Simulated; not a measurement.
**C2H5NSi: a few dozen steps of dynamics**

Aim: follow C2H5NSi for 20 steps at constant energy (500 K) and see how far bonds stretch and how energy moves between motion and potential.

Computed with an electronic-structure code, Gaussian basis. Level: revPBE/def2-SVP with D3(BJ) with three-body dispersion.

## 1. The relaxed structure

The structure was relaxed beforehand with PBE0-D4/def2-TZVP.

9 atoms, charge 0, spin multiplicity 1.

Atoms are counted from 1 here; the program's logs count them from 0.

Bond lengths: Si1–C2 1.859 Å, Si1–H5 1.483 Å, Si1–H6 1.483 Å, Si1–H7 1.482 Å, C2–N3 1.256 Å, C2–C4 1.461 Å, N3–C4 1.504 Å, C4–H8 1.086 Å, C4–H9 1.086 Å. Angles: C2–Si1–H5 107.7°, C2–Si1–H6 107.7°, C2–Si1–H7 109.7°, H5–Si1–H6 109.6°, H5–Si1–H7 110.9°, H6–Si1–H7 110.9°, Si1–C2–N3 141.4°, Si1–C2–C4 151.9°, N3–C2–C4 66.7°, C2–N3–C4 63.2°, C2–C4–N3 50.1°, C2–C4–H8 120.2°, C2–C4–H9 120.2°, N3–C4–H8 116.7°, N3–C4–H9 116.7°, H8–C4–H9 116.0°.

## 2. The run

in.yaml

```yaml
crystal:
  periodic: [false, false, false]
  atoms:
    - {symbol: Si, position_ang: [-0.350717, 1.219762, -0.832053]}
    - {symbol: C, position_ang: [0.368684, -0.207776, 0.116489]}
    - {symbol: N, position_ang: [1.470435, -0.732618, 0.413229]}
    - {symbol: C, position_ang: [0.234857, -1.398049, 0.953593]}
    - {symbol: H, position_ang: [-1.258415, 0.664452, -1.865450]}
    - {symbol: H, position_ang: [-1.128764, 2.049183, 0.120285]}
    - {symbol: H, position_ang: [0.739597, 2.007922, -1.452850]}
    - {symbol: H, position_ang: [-0.040625, -2.350327, 0.509747]}
    - {symbol: H, position_ang: [0.053548, -1.298948, 2.019909]}
basis:
  gaussian: {orbitals: def2-SVP}
hamiltonian: {xc: {name: revPBE}, dispersion: d3bjatm}
md: {timestep: 1 fs, n_steps: 20, ensemble: nve, temperature: 500, initial_velocities: maxwell_boltzmann, seed: 396}
```

Started as:

```
$ dft run in.yaml --threads 2 --pin off --events-out ev --progress --plain --max-ram 4352MiB
```

What it wrote:

```text
Functional definition: revPBE
  name "revPBE"
  cite "Zhang & Yang, Phys. Rev. Lett. 80, 890 (1998) doi:10.1103/PhysRevLett.80.890"
  cite "Perdew, Burke & Ernzerhof, Phys. Rev. Lett. 77, 3865 (1996) doi:10.1103/PhysRevLett.77.3865"
  parameter kappa = 1.245
  parameter beta = 0.06672455060314922
  exchange = pbe_x(kappa = kappa, mu = beta*pi^2/3)
  correlation = pbe_c(beta = beta)
974 factors; their error is unknown
mean field evaluation 1: about -11508.2031 eV, gradient 4.2e1 eV
mean field evaluation 2: about -11499.7421 eV, gradient 7.1e1 eV
mean field evaluation 4: about -11512.9465 eV, gradient 8.1e0 eV
mean field evaluation 8: about -11513.0895 eV, gradient 1.4e-1 eV
mean field evaluation 16: about -11513.0157 eV, gradient 1.3e-4 eV
mean field -11513.01565922 eV, -423.0955216739 hartree, gradient 1.9e-5 eV, S^2 0.000000; 0 other end points of the search recorded, 0 dependent functions left out
the calculation of the forces begins
reference -11513.01570086 eV, -423.0955232044 hartree; 19, 19 occupied and 66, 66 virtual orbitals, 974 factors
md step     0: t =     0.00 fs  T =   500.0 K  F+E_penalty+E_count = -11513.43745858 eV  E_kin = 0.452410 eV  conserved = -11512.98504859 eV  (27 SCF iters)
these checks for a lower state are left out or cut short: starts, cluster_reference, orbital_swaps, neighbouring_geometries, increment
974 factors; their error is unknown
mean field -11512.91311072 eV, -423.0917530862 hartree, gradient 1.4e-5 eV, S^2 0.000000; 0 other end points of the search recorded, 0 dependent functions left out
the calculation of the forces begins
reference -11512.91315213 eV, -423.0917546078 hartree; 19, 19 occupied and 66, 66 virtual orbitals, 974 factors
md step     1: t =     1.00 fs  T =   397.4 K  F+E_penalty+E_count = -11513.33561739 eV  E_kin = 0.359536 eV  conserved = -11512.97608131 eV  (31 SCF iters, 3 dispersion substeps)
these checks for a lower state are left out or cut short: starts, cluster_reference, orbital_swaps, neighbouring_geometries, increment
974 factors; their error is unknown
mean field evaluation 32: about -11512.7803 eV, gradient 1.3e-5 eV
mean field -11512.78034213 eV, -423.0868739305 hartree, gradient 1.3e-5 eV, S^2 0.000000; 0 other end points of the search recorded, 0 dependent functions left out
the calculation of the forces begins
reference -11512.78038326 eV, -423.0868754421 hartree; 19, 19 occupied and 66, 66 virtual orbitals, 974 factors
md step     2: t =     2.00 fs  T =   264.7 K  F+E_penalty+E_count = -11513.20305387 eV  E_kin = 0.239485 eV  conserved = -11512.96356904 eV  (31 SCF iters, 3 dispersion substeps)
these checks for a lower state are left out or cut short: starts, cluster_reference, orbital_swaps, neighbouring_geometries, increment
974 factors; their error is unknown
mean field -11512.78616595 eV, -423.0870879520 hartree, gradient 1.3e-5 eV, S^2 0.000000; 0 other end points of the search recorded, 0 dependent functions left out
the calculation of the forces begins
reference -11512.78620694 eV, -423.0870894584 hartree; 19, 19 occupied and 66, 66 virtual orbitals, 974 factors
md step     3: t =     3.00 fs  T =   263.5 K  F+E_penalty+E_count = -11513.20850238 eV  E_kin = 0.238434 eV  conserved = -11512.97006868 eV  (32 SCF iters, 3 dispersion substeps)
these checks for a lower state are left out or cut short: starts, cluster_reference, orbital_swaps, neighbouring_geometries, increment
974 factors; their error is unknown
mean field -11512.85129101 eV, -423.0894812536 hartree, gradient 1.2e-5 eV, S^2 0.000000; 0 other end points of the search recorded, 0 dependent functions left out
the calculation of the forces begins
reference -11512.85133194 eV, -423.0894827580 hartree; 19, 19 occupied and 66, 66 virtual orbitals, 974 factors
md step     4: t =     4.00 fs  T =   326.3 K  F+E_penalty+E_count = -11513.27282935 eV  E_kin = 0.295244 eV  conserved = -11512.97758553 eV  (31 SCF iters, 3 dispersion substeps)
these checks for a lower state are left out or cut short: starts, cluster_reference, orbital_swaps, neighbouring_geometries, increment
974 factors; their error is unknown
mean field -11512.85616804 eV, -423.0896604812 hartree, gradient 1.1e-5 eV, S^2 0.000000; 0 other end points of the search recorded, 0 dependent functions left out
the calculation of the forces begins
reference -11512.85620892 eV, -423.0896619835 hartree; 19, 19 occupied and 66, 66 virtual orbitals, 974 factors
md step     5: t =     5.00 fs  T =   332.1 K  F+E_penalty+E_count = -11513.27687347 eV  E_kin = 0.300517 eV  conserved = -11512.97635623 eV  (31 SCF iters, 3 dispersion substeps)
these checks for a lower state are left out or cut short: starts, cluster_reference, orbital_swaps, neighbouring_geometries, increment
974 factors; their error is unknown
mean field -11512.79964723 eV, -423.0875833798 hartree, gradient 1.1e-5 eV, S^2 0.000000; 0 other end points of the search recorded, 0 dependent functions left out
the calculation of the forces begins
reference -11512.79968812 eV, -423.0875848824 hartree; 19, 19 occupied and 66, 66 virtual orbitals, 974 factors
md step     6: t =     6.00 fs  T =   271.9 K  F+E_penalty+E_count = -11513.21988556 eV  E_kin = 0.246052 eV  conserved = -11512.97383406 eV  (31 SCF iters, 3 dispersion substeps)
these checks for a lower state are left out or cut short: starts, cluster_reference, orbital_swaps, neighbouring_geometries, increment
974 factors; their error is unknown
mean field evaluation 64: about -11512.7183 eV, gradient 1.7e-4 eV
mean field -11512.71826243 eV, -423.0845925437 hartree, gradient 1.1e-5 eV, S^2 0.000000; 0 other end points of the search recorded, 0 dependent functions left out
the calculation of the forces begins
reference -11512.71830342 eV, -423.0845940499 hartree; 19, 19 occupied and 66, 66 virtual orbitals, 974 factors
md step     7: t =     7.00 fs  T =   184.7 K  F+E_penalty+E_count = -11513.13852517 eV  E_kin = 0.167137 eV  conserved = -11512.97138798 eV  (31 SCF iters, 3 dispersion substeps)
these checks for a lower state are left out or cut short: starts, cluster_reference, orbital_swaps, neighbouring_geometries, increment
974 factors; their error is unknown
mean field -11512.65768212 eV, -423.0823662584 hartree, gradient 1.2e-5 eV, S^2 0.000000; 0 other end points of the search recorded, 0 dependent functions left out
the calculation of the forces begins
reference -11512.65772324 eV, -423.0823677695 hartree; 19, 19 occupied and 66, 66 virtual orbitals, 974 factors
md step     8: t =     8.00 fs  T =   123.0 K  F+E_penalty+E_count = -11513.07827396 eV  E_kin = 0.111321 eV  conserved = -11512.96695323 eV  (32 SCF iters, 3 dispersion substeps)
these checks for a lower state are left out or cut short: starts, cluster_reference, orbital_swaps, neighbouring_geometries, increment
974 factors; their error is unknown
mean field -11512.68461068 eV, -423.0833558644 hartree, gradient 1.3e-5 eV, S^2 0.000000; 0 other end points of the search recorded, 0 dependent functions left out
the calculation of the forces begins
reference -11512.68465200 eV, -423.0833573830 hartree; 19, 19 occupied and 66, 66 virtual orbitals, 974 factors
md step     9: t =     9.00 fs  T =   154.0 K  F+E_penalty+E_count = -11513.10567897 eV  E_kin = 0.139318 eV  conserved = -11512.96636079 eV  (32 SCF iters, 3 dispersion substeps)
these checks for a lower state are left out or cut short: starts, cluster_reference, orbital_swaps, neighbouring_geometries, increment
974 factors; their error is unknown
mean field -11512.80065120 eV, -423.0876202750 hartree, gradient 1.3e-5 eV, S^2 0.000000; 0 other end points of the search recorded, 0 dependent functions left out
the calculation of the forces begins
reference -11512.80069276 eV, -423.0876218025 hartree; 19, 19 occupied and 66, 66 virtual orbitals, 974 factors
md step    10: t =    10.00 fs  T =   272.8 K  F+E_penalty+E_count = -11513.22236021 eV  E_kin = 0.246822 eV  conserved = -11512.97553775 eV  (31 SCF iters, 3 dispersion substeps)
these checks for a lower state are left out or cut short: starts, cluster_reference, orbital_swaps, neighbouring_geometries, increment
974 factors; their error is unknown
mean field -11512.87605833 eV, -423.0903914360 hartree, gradient 1.4e-5 eV, S^2 0.000000; 0 other end points of the search recorded, 0 dependent functions left out
the calculation of the forces begins
reference -11512.87610002 eV, -423.0903929682 hartree; 19, 19 occupied and 66, 66 virtual orbitals, 974 factors
md step    11: t =    11.00 fs  T =   348.5 K  F+E_penalty+E_count = -11513.29855610 eV  E_kin = 0.315319 eV  conserved = -11512.98323687 eV  (31 SCF iters, 3 dispersion substeps)
these checks for a lower state are left out or cut short: starts, cluster_reference, orbital_swaps, neighbouring_geometries, increment
974 factors; their error is unknown
mean field evaluation 96: about -11512.8686 eV, gradient 2.4e0 eV
mean field -11512.81325666 eV, -423.0880835172 hartree, gradient 1.4e-5 eV, S^2 0.000000; 0 other end points of the search recorded, 0 dependent functions left out
the calculation of the forces begins
reference -11512.81329827 eV, -423.0880850462 hartree; 19, 19 occupied and 66, 66 virtual orbitals, 974 factors
md step    12: t =    12.00 fs  T =   288.7 K  F+E_penalty+E_count = -11513.23657128 eV  E_kin = 0.261253 eV  conserved = -11512.97531823 eV  (31 SCF iters, 3 dispersion substeps)
these checks for a lower state are left out or cut short: starts, cluster_reference, orbital_swaps, neighbouring_geometries, increment
974 factors; their error is unknown
mean field -11512.73192488 eV, -423.0850946294 hartree, gradient 1.4e-5 eV, S^2 0.000000; 0 other end points of the search recorded, 0 dependent functions left out
the calculation of the forces begins
reference -11512.73196633 eV, -423.0850961525 hartree; 19, 19 occupied and 66, 66 virtual orbitals, 974 factors
md step    13: t =    13.00 fs  T =   212.1 K  F+E_penalty+E_count = -11513.15590035 eV  E_kin = 0.191892 eV  conserved = -11512.96400847 eV  (31 SCF iters, 3 dispersion substeps)
these checks for a lower state are left out or cut short: starts, cluster_reference, orbital_swaps, neighbouring_geometries, increment
974 factors; their error is unknown
mean field -11512.78177217 eV, -423.0869264835 hartree, gradient 1.3e-5 eV, S^2 0.000000; 0 other end points of the search recorded, 0 dependent functions left out
the calculation of the forces begins
reference -11512.78181356 eV, -423.0869280046 hartree; 19, 19 occupied and 66, 66 virtual orbitals, 974 factors
md step    14: t =    14.00 fs  T =   258.7 K  F+E_penalty+E_count = -11513.20609231 eV  E_kin = 0.234099 eV  conserved = -11512.97199373 eV  (31 SCF iters, 3 dispersion substeps)
these checks for a lower state are left out or cut short: starts, cluster_reference, orbital_swaps, neighbouring_geometries, increment
974 factors; their error is unknown
mean field -11512.86271379 eV, -423.0899010331 hartree, gradient 1.2e-5 eV, S^2 0.000000; 0 other end points of the search recorded, 0 dependent functions left out
the calculation of the forces begins
reference -11512.86275522 eV, -423.0899025558 hartree; 19, 19 occupied and 66, 66 virtual orbitals, 974 factors
md step    15: t =    15.00 fs  T =   339.7 K  F+E_penalty+E_count = -11513.28707735 eV  E_kin = 0.307395 eV  conserved = -11512.97968272 eV  (31 SCF iters, 3 dispersion substeps)
these checks for a lower state are left out or cut short: starts, cluster_reference, orbital_swaps, neighbouring_geometries, increment
974 factors; their error is unknown
mean field evaluation 128: about -11512.8531 eV, gradient 2.9e-3 eV
mean field -11512.85313482 eV, -423.0895490126 hartree, gradient 1.2e-5 eV, S^2 0.000000; 0 other end points of the search recorded, 0 dependent functions left out
the calculation of the forces begins
reference -11512.85317626 eV, -423.0895505355 hartree; 19, 19 occupied and 66, 66 virtual orbitals, 974 factors
md step    16: t =    16.00 fs  T =   331.7 K  F+E_penalty+E_count = -11513.27743407 eV  E_kin = 0.300095 eV  conserved = -11512.97733920 eV  (31 SCF iters, 3 dispersion substeps)
these checks for a lower state are left out or cut short: starts, cluster_reference, orbital_swaps, neighbouring_geometries, increment
974 factors; their error is unknown
mean field -11512.77105524 eV, -423.0865326435 hartree, gradient 1.2e-5 eV, S^2 0.000000; 0 other end points of the search recorded, 0 dependent functions left out
the calculation of the forces begins
reference -11512.77109659 eV, -423.0865341631 hartree; 19, 19 occupied and 66, 66 virtual orbitals, 974 factors
974 factors; their error is unknown
mean field -11512.77105524 eV, -423.0865326435 hartree, gradient 3.6e-5 eV, S^2 0.000000; 1 other end points of the search recorded, 0 dependent functions left out
the calculation of the forces begins
reference -11512.77109659 eV, -423.0865341631 hartree; 19, 19 occupied and 66, 66 virtual orbitals, 974 factors
md step    17: t =    17.00 fs  T =   245.9 K  F+E_penalty+E_count = -11513.19532516 eV  E_kin = 0.222475 eV  conserved = -11512.97285036 eV  (28 SCF iters, 3 dispersion substeps)
these checks for a lower state are left out or cut short: starts, cluster_reference, orbital_swaps, neighbouring_geometries, increment
974 factors; their error is unknown
mean field evaluation 160: about -11512.6867 eV, gradient 3.0e-1 eV
mean field -11512.68691308 eV, -423.0834404763 hartree, gradient 1.2e-5 eV, S^2 0.000000; 0 other end points of the search recorded, 0 dependent functions left out
the calculation of the forces begins
reference -11512.68695433 eV, -423.0834419922 hartree; 19, 19 occupied and 66, 66 virtual orbitals, 974 factors
md step    18: t =    18.00 fs  T =   158.2 K  F+E_penalty+E_count = -11513.11105465 eV  E_kin = 0.143168 eV  conserved = -11512.96788650 eV  (32 SCF iters, 3 dispersion substeps)
these checks for a lower state are left out or cut short: starts, cluster_reference, orbital_swaps, neighbouring_geometries, increment
974 factors; their error is unknown
mean field -11512.68217747 eV, -423.0832664457 hartree, gradient 1.2e-5 eV, S^2 0.000000; 0 other end points of the search recorded, 0 dependent functions left out
the calculation of the forces begins
reference -11512.68221872 eV, -423.0832679619 hartree; 19, 19 occupied and 66, 66 virtual orbitals, 974 factors
md step    19: t =    19.00 fs  T =   156.1 K  F+E_penalty+E_count = -11513.10580227 eV  E_kin = 0.141210 eV  conserved = -11512.96459238 eV  (32 SCF iters, 3 dispersion substeps)
these checks for a lower state are left out or cut short: starts, cluster_reference, orbital_swaps, neighbouring_geometries, increment
974 factors; their error is unknown
mean field -11512.80046255 eV, -423.0876133421 hartree, gradient 1.3e-5 eV, S^2 0.000000; 0 other end points of the search recorded, 0 dependent functions left out
the calculation of the forces begins
reference -11512.80050395 eV, -423.0876148638 hartree; 19, 19 occupied and 66, 66 virtual orbitals, 974 factors
974 factors; their error is unknown
mean field evaluation 192: about -11512.8753 eV, gradient 1.3e-1 eV
mean field -11512.80046255 eV, -423.0876133421 hartree, gradient 1.3e-5 eV, S^2 0.000000; 1 other end points of the search recorded, 0 dependent functions left out
the calculation of the forces begins
reference -11512.80050395 eV, -423.0876148638 hartree; 19, 19 occupied and 66, 66 virtual orbitals, 974 factors
md step    20: t =    20.00 fs  T =   279.0 K  F+E_penalty+E_count = -11513.22317778 eV  E_kin = 0.252433 eV  conserved = -11512.97074462 eV  (49 SCF iters, 3 dispersion substeps)
Total energy: -11513.22321918 eV, -423.1031493620 hartree
Atom 0 at    -0.349867     1.214175    -0.820720 Å, force    -0.522461    -0.343455    -0.539336 eV/Å
Atom 1 at     0.401907    -0.235959     0.083940 Å, force    -1.820812     1.112294    -0.851911 eV/Å
Atom 2 at     1.503167    -0.709757     0.414824 Å, force     1.539503    -1.286273     0.886325 eV/Å
Atom 3 at     0.184222    -1.400524     0.952159 Å, force     0.731561     2.960411     2.382247 eV/Å
Atom 4 at    -1.351586     0.695266    -1.836274 Å, force     0.193509     0.019036     0.133518 eV/Å
Atom 5 at    -1.114807     1.984701     0.180339 Å, force    -0.162570     0.322000     0.340803 eV/Å
Atom 6 at     0.673084     2.033421    -1.506134 Å, force     0.311675     0.231293    -0.109378 eV/Å
Atom 7 at    -0.052883    -2.311400     0.491481 Å, force    -0.580682    -1.982257    -0.481148 eV/Å
Atom 8 at    -0.059515    -1.126388     2.069239 Å, force     0.310277    -1.033049    -1.761120 eV/Å
Dipole moment:    -0.364919     0.137455    -0.077106 e Å
```

Run time: 14 s. Hardware: 2 threads of Intel Xeon 6975P-C, shared host.

## 3. Frames and traces

Every 1 steps, with energies from the start:

```csv
time (fs),T (K),potential (meV),conserved (meV),C4–H9 (Å)
0.0,500,0.0,0.00,1.086
1.0,397,101.8,8.97,1.037
2.0,265,234.4,21.48,1.016
3.0,264,229.0,14.98,1.036
4.0,326,164.6,7.46,1.085
5.0,332,160.6,8.69,1.143
6.0,272,217.6,11.22,1.190
7.0,185,298.9,13.66,1.216
8.0,123,359.2,18.10,1.216
9.0,154,331.8,18.69,1.191
10.0,273,215.1,9.51,1.144
11.0,348,138.9,1.81,1.086
12.0,289,200.9,9.73,1.035
13.0,212,281.6,21.04,1.015
14.0,259,231.4,13.06,1.036
15.0,340,150.4,5.37,1.086
16.0,332,160.0,7.71,1.144
17.0,246,242.1,12.20,1.191
18.0,158,326.4,17.16,1.214
19.0,156,331.7,20.46,1.208
20.0,279,214.3,14.30,1.176
```

Positions (Å) and forces (eV/Å) at 20.0 fs:

```xyz
9

Si   -0.350    1.214   -0.821   -0.522   -0.343   -0.539
C     0.402   -0.236    0.084   -1.821    1.112   -0.852
N     1.503   -0.710    0.415    1.540   -1.286    0.886
C     0.184   -1.401    0.952    0.732    2.960    2.382
H    -1.352    0.695   -1.836    0.194    0.019    0.134
H    -1.115    1.985    0.180   -0.163    0.322    0.341
H     0.673    2.033   -1.506    0.312    0.231   -0.109
H    -0.053   -2.311    0.491   -0.581   -1.982   -0.481
H    -0.060   -1.126    2.069    0.310   -1.033   -1.761
```

## 4. Summary of results

| quantity | value |
| --- | --- |
| length | 20 steps of 1.0 fs |
| temperature, first and last frame | 500, 279 K |
| temperature, second half | mean 263 K, from 156 to 348 K |
| swing of the potential | 359 meV |
| largest change of the conserved energy | 21.48 meV |
| range of C4–H9 | 1.015 to 1.216 Å |

From 500 K at the start the temperature swings between 123 and 500 K: with 9 atoms there is no steady value. The conserved energy moves by 21.48 meV, 6.0 % of the potential's swing. C4–H9 swings most, by 0.20 Å; no bond breaks. A run of 20 fs gives no averages.
